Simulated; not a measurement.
# In2WS3: from a guess to a relaxed structure

Aim: relax a trial structure of In2WS3 and see where it ends.

Computed with an electronic-structure code (DFT PBE, scalar-relativistic, plane waves, PAW, unless a step's input says otherwise).

1 further run of the same task is left out (set aside as unsound or not needed).

## (1) Starting point

The structure is orthorhombic, space group Cmmm (No. 65). Conventional cell: a = 5.680 Å, b = 10.223 Å, c = 4.688 Å, α = 90.00°, β = 90.00°, γ = 90.00°. In (site symmetry 2/m) has 6 S at 2.84 to 2.92 Å and 2 In at 2.84 Å as nearest neighbours. Around W (site symmetry mmm) lie 10 S at 3.29 to 3.68 Å and 8 In at 3.75 Å. S (site symmetry mmm) has 4 In at 2.92 Å and 4 S at 2.97 Å and 4 W at 3.68 Å as nearest neighbours.

Structure file:

```xyz
6
Lattice="2.8402 -5.1114 0.0000 2.8402 5.1114 0.0000 0.0000 0.0000 4.6877" Properties=species:S:1:pos:R:3 pbc="T T T"
In    1.4201   -2.5557    2.3438
In    1.4201    2.5557    2.3438
W     0.0000    0.0000    0.0000
S     2.8402   -1.8192    0.0000
S     2.8402    1.8192    0.0000
S     2.8402    0.0000    2.3438
```

The cell is invented: species swapped into a database cell of LaAl2Ag3 (Cmmm, No. 65), with W on the La sites, In on the Al sites and S on the Ag sites. The dimensions are guesses.

## (2) A first look at the guess

input.yaml reads:

```yaml
crystal:
  lattice:
    - [2.84015319, -5.11139824, 0.0]
    - [2.84015319, 5.11139824, 0.0]
    - [0.0, 0.0, 4.68769392]
  atoms:
    - { symbol: In, position: [0.5, 0.0, 0.5] }
    - { symbol: In, position: [0.0, 0.5, 0.5] }
    - { symbol: W, position: [0.0, 0.0, 0.0] }
    - { symbol: S, position: [0.6779564, 0.3220436, 0.0] }
    - { symbol: S, position: [0.3220436, 0.6779564, 0.0] }
    - { symbol: S, position: [0.5, 0.5, 0.5] }
basis:
  ecutwfc: 420
kpoints:
  mp_grid: { grid: [4, 4, 4] }
hamiltonian:
  xc: pbe
scf:
  occupations: { method: gaussian, width: 0.1 }
  lower_state_search: "off"
output:
  forces: true
  stress: true
  eigenvalues: true
```

The run is started by

```console
dft run input.yaml --threads 1 --pin off --max-ram 2560MiB --backend cpu --events-out ev --progress --plain --runs-dir out
```

The program printed (excerpt; [...] marks lines left out):

```text
[...]
SCF converged after 8 iterations
Free energy (F): -24278.273794 eV
[...]
E sigma→0 (E₀):  -24278.246647 eV
Entropy (-TS):   -0.054294 eV (-9.049 meV/atom)
Fermi energy:    9.157595 eV
[...]
--- Forces (eV/Å), atoms counted from 1 ---
  atom   1  In    -0.00000000    -0.00000000     0.00000000
  atom   2  In    -0.00000000     0.00000000     0.00000000
  atom   3  W      0.00000000     0.00000000     0.00000000
  atom   4  S      0.00000000     0.05071424     0.00000000
  atom   5  S      0.00000000    -0.05071424     0.00000000
  atom   6  S      0.00000000     0.00000000     0.00000000
[...]
--- Stress (GPa, compression-positive) ---
       -1.989932       0.000000       0.000000
        0.000000     -11.169624       0.000000
        0.000000       0.000000      -0.981837
  P = ⅓ Tr σ = -4.7138 GPa (-47.138 kbar)
--- Band table (eV; the first three rows and the last of 21) ---
[...]
```

Run time: 7.9 s. Hardware: 1 thread of Intel Xeon Platinum 8259CL at 2.50GHz (Skylake/Cascade Lake), shared host; peak memory 0.46 GiB.

Read-out: pressure -4.7 GPa, largest force 0.05 eV/Å, gap on this mesh none (metal). The coarse relaxation is skipped.

[end of part 1 of 4]
